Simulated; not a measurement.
# Co3C: one candidate structure, part 2 of 3

Where does Co3C go from the start given, structure listed in a database for this formula (Pnma, No. 62)?

DFT PBE, scalar-relativistic, plane waves, PAW.

### Step 3. Relaxing cell and atoms

The input, input.yaml:

```yaml
crystal:
  lattice:
    - [4.938728, 0.0, 0.0]
    - [0.0, 6.696696, 0.0]
    - [0.0, 0.0, 4.433886]
  atoms:
    - { symbol: Co, position: [0.819803, 0.930222, 0.670427], spin: 1.21 }
    - { symbol: Co, position: [0.680197, 0.069778, 0.170427], spin: 1.21 }
    - { symbol: Co, position: [0.319803, 0.569778, 0.829573], spin: 1.21 }
    - { symbol: Co, position: [0.180197, 0.430222, 0.329573], spin: 1.21 }
    - { symbol: Co, position: [0.037948, 0.25, 0.843439], spin: 1.09 }
    - { symbol: Co, position: [0.462052, 0.75, 0.343439], spin: 1.09 }
    - { symbol: Co, position: [0.537948, 0.25, 0.656561], spin: 1.09 }
    - { symbol: Co, position: [0.962052, 0.75, 0.156561], spin: 1.09 }
    - { symbol: Co, position: [0.819803, 0.569778, 0.670427], spin: 1.21 }
    - { symbol: Co, position: [0.680197, 0.430222, 0.170427], spin: 1.21 }
    - { symbol: Co, position: [0.319803, 0.930222, 0.829573], spin: 1.21 }
    - { symbol: Co, position: [0.180197, 0.069778, 0.329573], spin: 1.21 }
    - { symbol: C, position: [0.119457, 0.75, 0.553463] }
    - { symbol: C, position: [0.380543, 0.25, 0.053463] }
    - { symbol: C, position: [0.619457, 0.75, 0.946537] }
    - { symbol: C, position: [0.880543, 0.25, 0.446537] }
basis:
  ecutwfc: 420
kpoints:
  mp_grid: { grid: [8, 6, 8] }
hamiltonian:
  xc: pbe
scf:
  occupations: { method: gaussian, width: 0.1 }
output:
  forces: true
  stress: true
  eigenvalues: true
  populations: true
magnetization:
  spin_polarized: true
relax:
  adjacent_minimum: "off"
  f_tol: 0.01
  max_steps: 80
  cell: { stress_tol: 0.05 }
```

Command:

```bash
dft run input.yaml --threads 4 --pin off --max-ram 8192MiB --backend cpu --events-out ev --progress --plain --runs-dir out
```

Standard output:

```text
Warning: RAYON_NUM_THREADS=4 ignored (pool sized by the plan → 4); use --threads N
Engine: dft, aarch64-unknown-linux-gnu
Pseudopotentials: kind: paw
Pseudopotential: Co, paw, valence charge 17, recommended cutoff 420 eV (normal), Co.paw
Pseudopotential: C, paw, valence charge 4, recommended cutoff 420 eV (normal), C.paw
Functional definition: PBE
  parameter kappa = 0.804
  parameter beta = 0.06672455060314922
  exchange = pbe_x(kappa = kappa, mu = beta*pi^2/3)
  correlation = pbe_c(beta = beta)
Crystal: 16 atoms, lattice volume = 146.643 Å³
Basis set: ecut = 420 eV, 2865 PW (Γ), exchange–correlation on 72×90×60 points (8 copies of the dense FFT grid, shifted against one another)
Bands: 141, of which v1, the nominal top of the filled ones, is band 110 counted from 1 (109 counted from 0)
Symmetry: 8 space group operations
Space group: Pnma (ITA 62), of the structure as read, at distance tolerance 5.3e-5 Å
Magnetic group: BNS 62.441 (UNI 539), of the structure as read, at distance tolerance 5.3e-5 Å
k-points: 100 of 384
Non-local potential: Co, projectors of the file, l = 0: 3, l = 1: 2, l = 2: 3, l = 3: 1
Non-local potential: C, projectors of the file, l = 0: 2, l = 1: 2, l = 2: 1
PAW form: soft (Blöchl's): semilocal exchange-correlation on the pseudo side does not see the compensation charge
PAW one-centre angular grid: Co, 590 points (default); XC on 64 Gauss nodes
PAW one-centre angular grid: C, 110 points (default); XC on 64 Gauss nodes
Initial density: superposition of atomic densities (chi_scale 0.1, normalization cell, long waves kept (reshape's long-wave potential 0.00 eV rms))
Starting moments: Σ|m| = 14.04 μB on 12 of 16 sites
Initial wavefunctions: pseudopotential atomic-orbital guess
Functional: x = pbe(κ = 0.804, μ = 0.2195149727645171), c = pbe(β = 0.06672455060314922)
SCF iter   1: F=—  HF=-62504.568710 eV  |F-HF|=—  |Δ(HF+E_count)|=         —  Δρ=7.59e-2 (↑3.67e-2 ↓7.59e-2)  dr2=1.25e1  dr2_m=1.25e0  M=13.933 μB ∫|m|=14.646 μB  β_m=0.30  ethr=3.10e-3  ⟨swp⟩=4.5  Hψ=82140  notcnv=0  defer=1712
Mixer restart at iter 1: flushing history
preconditioner: auto → Kerker (q_TF=auto, 2.919 Å⁻¹)  [metal: Δε(μ)=0.001 eV  Ē_g=7.768 eV  σ=0.100 eV  W_gap=0.01  n_scr=58 (ndim 8)  ℏωp=34.1 eV  f_vac=0.000  D(μ)=19.02/eV (n_scr^D=278)]
spin=Collinear: Kerker preconditioning applied to the charge; magnetization (m = ρ↑ − ρ↓) channel mixes plain (no charge-response kernel on spin).
SCF iter   2: F=—  HF=-62502.992468 eV  |F-HF|=—  |Δ(HF+E_count)|=    1.58e0  Δρ=2.81e-2 (↑2.71e-2 ↓2.81e-2)  dr2=1.12e0  dr2_m=7.66e-1  M=13.878 μB ∫|m|=14.785 μB  β_m=0.37  ethr=3.10e-3  ⟨swp⟩=2.5  Hψ=40414  notcnv=0  defer=3637
SCF iter   3: F=—  HF=-62509.418844 eV  |F-HF|=—  |Δ(HF+E_count)|=    6.43e0  Δρ=2.29e-2 (↑2.29e-2 ↓8.49e-3)  dr2=3.94e-1  dr2_m=2.19e-1  M=13.635 μB ∫|m|=14.775 μB  β_m=0.60  ethr=5.08e-4  ⟨swp⟩=2.5  Hψ=41801  notcnv=0  defer=3637
SCF iter   4: F=—  HF=-62514.380424 eV  |F-HF|=—  |Δ(HF+E_count)|=    4.96e0  Δρ=1.80e-2 (↑1.80e-2 ↓1.41e-2)  dr2=9.78e-1  dr2_m=1.49e-2  M=13.243 μB ∫|m|=14.601 μB  β_m=0.78  ethr=1.79e-4  ⟨swp⟩=2.0  Hψ=41156  notcnv=0  defer=3637
SCF iter   5: F=—  HF=-62515.491630 eV  |F-HF|=—  |Δ(HF+E_count)|=    1.11e0  Δρ=4.72e-3 (↑3.08e-3 ↓4.72e-3)  dr2=6.32e-2  dr2_m=2.97e-3  M=12.872 μB ∫|m|=14.299 μB  β_m=0.89  ethr=1.79e-4  ⟨swp⟩=2.0  Hψ=53964  notcnv=0  defer=3630
SCF iter   6: F=—  HF=-62515.545502 eV  |F-HF|=—  |Δ(HF+E_count)|=         —  Δρ=5.72e-3 (↑5.19e-3 ↓5.72e-3)  dr2=6.46e-2  dr2_m=1.44e-2  M=12.611 μB ∫|m|=14.025 μB  β_m=0.89  ethr=2.87e-5  ⟨swp⟩=2.0  Hψ=53528  notcnv=0  defer=3678
Mixer restart at iter 6: flushing history
SCF iter   7: F=—  HF=-62515.565442 eV  |F-HF|=—  |Δ(HF+E_count)|=   1.99e-2  Δρ=8.91e-3 (↑7.01e-3 ↓8.91e-3)  dr2=2.06e-1  dr2_m=4.49e-3  M=12.541 μB ∫|m|=13.942 μB  β_m=0.50  ethr=2.87e-5  ⟨swp⟩=2.0  Hψ=51122  notcnv=0  defer=3678  recentre
SCF iter   8: F=—  HF=-62515.541965 eV  |F-HF|=—  |Δ(HF+E_count)|=   2.35e-2  Δρ=2.74e-3 (↑2.59e-3 ↓2.74e-3)  dr2=1.35e-2  dr2_m=4.13e-3  M=12.571 μB ∫|m|=13.975 μB  β_m=0.73  ethr=2.87e-5  ⟨swp⟩=2.0  Hψ=53419  notcnv=0  defer=3677
SCF iter   9: F=—  HF=-62515.540659 eV  |F-HF|=—  |Δ(HF+E_count)|=   1.31e-3  Δρ=1.77e-4 (↑1.25e-4 ↓1.77e-4)  dr2=7.68e-5  dr2_m=5.26e-6  M=12.534 μB ∫|m|=13.925 μB  β_m=0.87  ethr=6.12e-6  ⟨swp⟩=2.0  Hψ=38708  notcnv=0  defer=3676
SCF iter  10: F=—  HF=-62515.540679 eV  |F-HF|=—  |Δ(HF+E_count)|=   1.99e-5  Δρ=1.18e-4 (↑1.18e-4 ↓9.02e-5)  dr2=3.31e-5  dr2_m=1.48e-6  M=12.534 μB ∫|m|=13.924 μB  β_m=0.90  ethr=3.49e-8  ⟨swp⟩=2.0  Hψ=49482  notcnv=0  defer=3676
SCF iter  11: F=—  HF=-62515.540682 eV  |F-HF|=—  |Δ(HF+E_count)|=   3.22e-6  Δρ=1.50e-4 (↑1.38e-4 ↓1.50e-4)  dr2=5.96e-5  dr2_m=1.41e-7  M=12.534 μB ∫|m|=13.923 μB  β_m=0.65  ethr=1.51e-8  ⟨swp⟩=2.0  Hψ=50579  notcnv=0  defer=3676
SCF iter  12: F=—  HF=-62515.540673 eV  |F-HF|=—  |Δ(HF+E_count)|=   9.58e-6  Δρ=5.91e-5 (↑4.84e-5 ↓5.91e-5)  dr2=8.44e-6  dr2_m=6.53e-8  M=12.533 μB ∫|m|=13.923 μB  β_m=0.82  ethr=1.51e-8  ⟨swp⟩=2.0  Hψ=37310  notcnv=0  defer=3676
SCF iter  13: F=—  HF=-62515.540671 eV  |F-HF|=—  |Δ(HF+E_count)|=   1.24e-6  Δρ=9.41e-6 (↑8.07e-6 ↓9.41e-6)  dr2=2.81e-7  dr2_m=1.15e-8  M=12.533 μB ∫|m|=13.923 μB  β_m=0.84  ethr=3.84e-9  ⟨swp⟩=2.0  Hψ=37055  notcnv=0  defer=3676
SCF iter  14: F=—  HF=-62515.540671 eV  |F-HF|=—  |Δ(HF+E_count)|=   3.86e-8  Δρ=3.09e-6 (↑1.43e-6 ↓3.09e-6)  dr2=1.91e-8  dr2_m=2.56e-9  M=12.533 μB ∫|m|=13.923 μB  β_m=0.88  ethr=1.28e-10  ⟨swp⟩=2.3  Hψ=50346  notcnv=0  defer=3676
SCF iter  15: F=—  HF=-62515.540671 eV  |F-HF|=—  |Δ(HF+E_count)|=   2.82e-9  Δρ=3.89e-6 (↑1.34e-6 ↓3.89e-6)  dr2=2.89e-8  dr2_m=2.88e-9  M=12.533 μB ∫|m|=13.923 μB  β_m=0.88  ethr=8.69e-12  ⟨swp⟩=1.0  Hψ=28205  notcnv=0  defer=3676
SCF iter  16: F=-62515.540671 eV  HF=-62515.540671 eV  |F-HF|=1.59e-8  |Δ(HF+E_count)|=  2.91e-11  Δρ=2.90e-6 (↑1.18e-6 ↓2.90e-6)  dr2=1.73e-8  dr2_m=1.06e-9  M=12.533 μB ∫|m|=13.923 μB  ethr=8.69e-12  ⟨swp⟩=7.6  Hψ=109801  notcnv=0
SCF 1 converged in 16 iterations: F = -62515.540671 eV  dr2 = 1.73e-8
relax step   1: F+E_penalty+E_count = -62515.54067130 eV  Δ(F+E_penalty+E_count) = +0.000e0 eV  max|allowed force component| = 5.473e-2 eV/Å  Δτ_max = 0.0000 Å  P = -0.916 GPa  Ω = 146.643 Å³  (16 SCF iters, dr2 threshold 1.00e-7 eV, accepted)
[... 16 lines left out ...]
relax step   2: F+E_penalty+E_count = -62515.54285673 eV  Δ(F+E_penalty+E_count) = -2.185e-3 eV  max|allowed force component| = 4.194e-2 eV/Å  Δτ_max = 0.0019 Å  P = -0.487 GPa  Ω = 146.441 Å³  energy of the carried Pulay correction = +3.844e-4 eV  (8 SCF iters, dr2 threshold 1.60e-6 eV, accepted)
[... 13 lines left out ...]
relax step   3: F+E_penalty+E_count = -62515.54488003 eV  Δ(F+E_penalty+E_count) = -2.023e-3 eV  max|allowed force component| = 1.778e-2 eV/Å  Δτ_max = 0.0051 Å  P = +0.109 GPa  Ω = 146.214 Å³  energy of the carried Pulay correction = +8.168e-4 eV  (8 SCF iters, dr2 threshold 1.45e-6 eV, accepted)
[... 14 lines left out ...]
relax step   4: F+E_penalty+E_count = -62515.54494320 eV  Δ(F+E_penalty+E_count) = -6.318e-5 eV  max|allowed force component| = 1.187e-2 eV/Å  Δτ_max = 0.0044 Å  P = +0.019 GPa  Ω = 146.297 Å³  energy of the carried Pulay correction = +6.599e-4 eV  (9 SCF iters, dr2 threshold 5.64e-8 eV, accepted)
[... 15 lines left out ...]
relax step   5: F+E_penalty+E_count = -62515.54494996 eV  Δ(F+E_penalty+E_count) = -6.761e-6 eV  max|allowed force component| = 6.033e-4 eV/Å  Δτ_max = 0.0012 Å  P = +0.000 GPa  Ω = 146.317 Å³  energy of the carried Pulay correction = +6.215e-4 eV  (10 SCF iters, dr2 threshold 8.81e-9 eV, accepted)
[... 14 lines left out ...]
relax step   6: F+E_penalty+E_count = -62515.54427795 eV  Δ(F+E_penalty+E_count) = +6.720e-4 eV  max|allowed force component| = 5.857e-4 eV/Å  Δτ_max = 0.0000 Å  P = -0.005 GPa  Ω = 146.317 Å³  stress off target by 1.21e-2 GPa  SCF on the basis re-selected at this cell (its energy is not comparable with the rows above)  (9 SCF iters)
basis re-selected at this cell: Δ(F+E_penalty+E_count) = +6.720e-4 eV, ΔP = -0.005 GPa vs the last step (what re-selecting the basis moved, of the pressure what is left beyond the Pulay correction that the steps carried, after the strain that the cell walked since its last selection, with what the two solves' SCF thresholds leave and, on support functions, any second-order correction that the steps lacked; it is no measure of the basis error at this ecutwfc). This SCF's stress stands 1.21e-2 GPa from its target on what of the cell is left free (relax.cell.stress_tol is 5.00e-2 GPa) and its largest allowed force component is 5.86e-4 eV/Å (relax.f_tol is 1.00e-2 eV/Å): within both
SCF converged after 9 iterations
Magnetization: 12.4726 μB (116.2363 up, 103.7637 down)
Absolute magnetization: 13.8554 μB (∫|ρ↑−ρ↓|, with the PAW one-centre terms)
Spin contamination: 0.1451 ħ² per cell (⟨S²⟩ above its minimum at these occupations)
Per-site moments (μB) at R_I (Å): [(1.0860181272411977, 0.8134614383653309), (1.0860181272411973, 0.8134614383653309), (1.0860181272411993, 0.8134614383653309), (1.0860181272411977, 0.8134614383653306), (0.9849815033136937, 0.7925520294346357), (0.9849815033136933, 0.7925520294346354), (0.9849815033136934, 0.792552029434636), (0.9849815033136942, 0.7925520294346354), (1.0860181272411984, 0.8134614383653309), (1.086018127241199, 0.8134614383653308), (1.0860181272411977, 0.8134614383653309), (1.086018127241198, 0.8134614383653307), (-0.05594299787183587, 0.7925520294346354), (-0.05594299787183585, 0.792552029434636), (-0.055942997871835654, 0.7925520294346354), (-0.05594299787183565, 0.7925520294346357)]
Free energy (F): -62515.544278 eV
Harris-Foulkes:  -62515.544278 eV  (|F-HF|=1.02e-10)
Internal energy: -62515.454199 eV  (E = F + TS)
E sigma→0 (E₀):  -62515.499239 eV
Entropy (-TS):   -0.090079 eV (-5.630 meV/atom)
Fermi energy:    19.100650 eV
--- Per-component energies (eV) ---
  E_band       = -2731.723393
  E_kinetic    = 5803.423724
  E_local      = -34720.284184  (includes V_loc(G=0)·N_el)
  E_nonlocal   = 5568.967821
  E_hartree    = 14606.760292
  E_xc         = -2104.138157
  E_vxc        = -2706.508633  (∫ρ·V_xc dr)
  E_paw        = -18579.197128  (= ΣΔE_a)
  E_vpaw       = -5890.843045  (= ΣTr[D̂ρ^β])
  E_aug_tail   = 0.000820  (compensation charges beyond the density's cutoff)
  E_ewald      = -33090.987389
  E_smearing   = -0.090079  (= −TS)
  E_closure    = 0.000000  (closes the sum)
  Σ components = -62515.544278   (vs F -62515.544278, Δ=0.00e0)
--- Forces (eV/Å), atoms counted from 1 ---
  atom   1  Co    -0.00008253     0.00022336    -0.00027249
  atom   2  Co     0.00008253    -0.00022336    -0.00027249
  atom   3  Co    -0.00008253    -0.00022336     0.00027249
  atom   4  Co     0.00008253     0.00022336     0.00027249
  atom   5  Co    -0.00019770    -0.00000000    -0.00058573
  atom   6  Co     0.00019770    -0.00000000    -0.00058573
  atom   7  Co    -0.00019770    -0.00000000     0.00058573
  atom   8  Co     0.00019770    -0.00000000     0.00058573
  atom   9  Co    -0.00008253    -0.00022336    -0.00027249
  atom  10  Co     0.00008253     0.00022336    -0.00027249
  atom  11  Co    -0.00008253     0.00022336     0.00027249
  atom  12  Co     0.00008253    -0.00022336     0.00027249
  atom  13  C     -0.00037233     0.00000000     0.00019289
  atom  14  C      0.00037233     0.00000000     0.00019289
  atom  15  C     -0.00037233     0.00000000    -0.00019289
  atom  16  C      0.00037233     0.00000000    -0.00019289
  max |Σ_I F_I| component: 3.47e-18 eV/Å
--- Stress (GPa, compression-positive) ---
       -0.001203       0.000000       0.000000
        0.000000      -0.012107       0.000000
        0.000000       0.000000      -0.000617
  P = ⅓ Tr σ = -0.0046 GPa (-0.046 kbar)
--- Band table (eV; the first three rows and the last of 200) ---
  k-point 0 ↑: bands = ["-76.8181", "-76.8005", "-76.7942", "-76.7902", "-76.7853", "-76.7799", "-76.7757", "-76.7710", "-76.6736", "-76.6706", "-76.6626", "-76.6625", "-40.2288", "-40.2126", "-40.2082", "-40.1996", "-40.1605", "-40.1591", "-40.1358", "-40.1273", "-40.1201", "-40.1136", "-40.1099", "-40.1048", "-40.0902", "-40.0796", "-40.0671", "-40.0603", "-40.0315", "-40.0297", "-40.0275", "-40.0233", "-39.9951", "-39.9923", "-39.9878", "-39.9734", "-39.9705", "-39.9670", "-39.9601", "-39.9597", "-39.9332", "-39.9168", "-39.9093", "-39.8946", "-39.8852", "-39.8780", "-39.8659", "-39.8623", "4.9994", "6.1665", "7.2877", "7.4255", "10.9788", "11.7658", "12.0698", "12.3746", "13.0907", "13.1768", "13.2702", "13.4653", "13.5799", "13.6838", "13.8058", "14.0274", "14.0997", "14.8880", "14.9203", "15.0687", "15.1040", "15.1326", "15.1745", "15.3837", "15.3988", "15.5094", "15.5710", "16.0394", "16.0429", "16.0585", "16.0813", "16.1429", "16.1808", "16.3078", "16.3703", "16.4274", "16.4323", "16.5234", "16.6022", "16.6044", "16.6362", "16.7652", "16.8460", "16.9092", "17.1183", "17.1783", "17.2308", "17.2416", "17.2462", "17.2782", "17.3437", "17.5625", "17.5685", "17.5823", "17.6905", "17.7890", "17.8459", "18.1581", "18.1838", "18.2234", "18.2435", "18.3333", "18.3692", "18.4226", "18.5374", "18.6024", "18.6783", "19.2906", "19.2966", "19.5513", "20.1104", "20.5259", "20.6726", "21.1742", "21.3220", "21.6024", "21.7458", "22.5880", "22.6266", "22.9052", "23.7527", "23.8165", "24.1469", "26.0890", "26.8029", "27.1994", "27.4360", "28.6437", "28.7112", "28.8286", "28.9033", "28.9488", "28.9736"]
[... 3 lines left out ...]
--- Relaxed structure (5 steps of the walk, 5 accepted, 1 SCFs on fresh bases) ---
  F+E_penalty+E_count = -62515.54427795 eV   max|allowed force component| = 5.857e-4 eV/Å   (the final SCF, on the basis selected at the relaxed cell)
  cell:  # Å, volume = 146.3167 Å³
    - [4.926094156243915, 0.0, 0.0]
    - [0.0, 6.704492178006188, 0.0]
    - [0.0, 0.0, 4.430220406722959]
  atoms:
    - { symbol: Co, position: [0.8195168104895124, 0.9297223586271428, 0.6710271468654282] }
    - { symbol: Co, position: [0.6804831895104876, 0.07027764137285732, 0.17102714686542822] }
    - { symbol: Co, position: [0.3195168104895126, 0.5702776413728574, 0.8289728531345717] }
    - { symbol: Co, position: [0.18048318951048747, 0.42972235862714264, 0.32897285313457175] }
    - { symbol: Co, position: [0.039433236587976046, 0.25, 0.8419039321322691] }
    - { symbol: Co, position: [0.46056676341202396, 0.7500000000000001, 0.341903932132269] }
    - { symbol: Co, position: [0.5394332365879762, 0.25, 0.6580960678677307] }
    - { symbol: Co, position: [0.9605667634120242, 0.7500000000000001, 0.15809606786773087] }
    - { symbol: Co, position: [0.8195168104895124, 0.5702776413728574, 0.6710271468654282] }
    - { symbol: Co, position: [0.6804831895104876, 0.42972235862714264, 0.17102714686542822] }
    - { symbol: Co, position: [0.3195168104895126, 0.9297223586271428, 0.8289728531345717] }
    - { symbol: Co, position: [0.18048318951048747, 0.07027764137285732, 0.32897285313457175] }
    - { symbol: C, position: [0.11861538397186613, 0.7500000000000001, 0.5545831916568154] }
    - { symbol: C, position: [0.3813846160281339, 0.25, 0.05458319165681534] }
    - { symbol: C, position: [0.6186153839718662, 0.7500000000000001, 0.9454168083431846] }
    - { symbol: C, position: [0.8813846160281339, 0.25, 0.44541680834318464] }
--- Löwdin populations: 16 sites ---
  site symbol       q [e]    m [muB]
     0     Co     16.5222     1.1150
     1     Co     16.5222     1.1150
     2     Co     16.5222     1.1150
     3     Co     16.5222     1.1150
     4     Co     16.5584     1.0228
     5     Co     16.5584     1.0228
     6     Co     16.5584     1.0228
     7     Co     16.5584     1.0228
     8     Co     16.5222     1.1150
     9     Co     16.5222     1.1150
    10     Co     16.5222     1.1150
    11     Co     16.5222     1.1150
    12      C      4.8660    -0.0664
    13      C      4.8660    -0.0664
    14      C      4.8660    -0.0664
    15      C      4.8660    -0.0664
  spilling = 0.009659 (of n_electrons = 220.000000)
```

It took 13 min on 4 threads of Arm Neoverse V1, shared host; peak memory 3 GiB.

The steps of the relaxation:

| step | E - E(step 1) (eV/cell) | largest force component (eV/Å) | pressure (GPa) | volume (Å³) |
| --- | --- | --- | --- | --- |
| 1 | 0.0000 | 0.0547 | -0.92 | 146.64 |
| 2 | -0.0022 | 0.0419 | -0.49 | 146.44 |
| 3 | -0.0042 | 0.0178 | 0.11 | 146.21 |
| 4 | -0.0043 | 0.0119 | 0.02 | 146.30 |
| 5 | -0.0043 | 0.0006 | 0.00 | 146.32 |
| 6 | -0.0036 | 0.0006 | 0.00 | 146.32 |

Step 1 is the start. Step 6 repeats the geometry before it on a plane-wave basis chosen anew for that cell, so its energy need not be comparable with the rows above.

|  | before | after | change |
| --- | --- | --- | --- |
| a (Å) | 4.939 | 4.926 | -0.3 % |
| b (Å) | 6.697 | 6.704 | +0.1 % |
| c (Å) | 4.434 | 4.430 | -0.1 % |
| volume (Å³/atom) | 9.17 | 9.14 | -0.2 % |
| shortest distance (Å) | 1.924 | 1.921 | -0.1 % |
| space group (0.01 Å) | Pnma | Pnma | same |

Forces and stress were held to the start's 8 operations: a distortion of lower symmetry was not tested.

By site:

```csv
atom,moment in the atom's sphere (μB),Löwdin electrons
Co1,1.09,16.52
Co2,1.09,16.52
Co3,1.09,16.52
Co4,1.09,16.52
Co5,0.98,16.56
Co6,0.98,16.56
Co7,0.98,16.56
Co8,0.98,16.56
Co9,1.09,16.52
Co10,1.09,16.52
Co11,1.09,16.52
Co12,1.09,16.52
C13,-0.06,4.87
C14,-0.06,4.87
C15,-0.06,4.87
C16,-0.06,4.87
```

The Löwdin counts miss 2.12 of the 220 electrons, which the atomic orbitals do not span, so they are no charges.

[end of part 2 of 3]
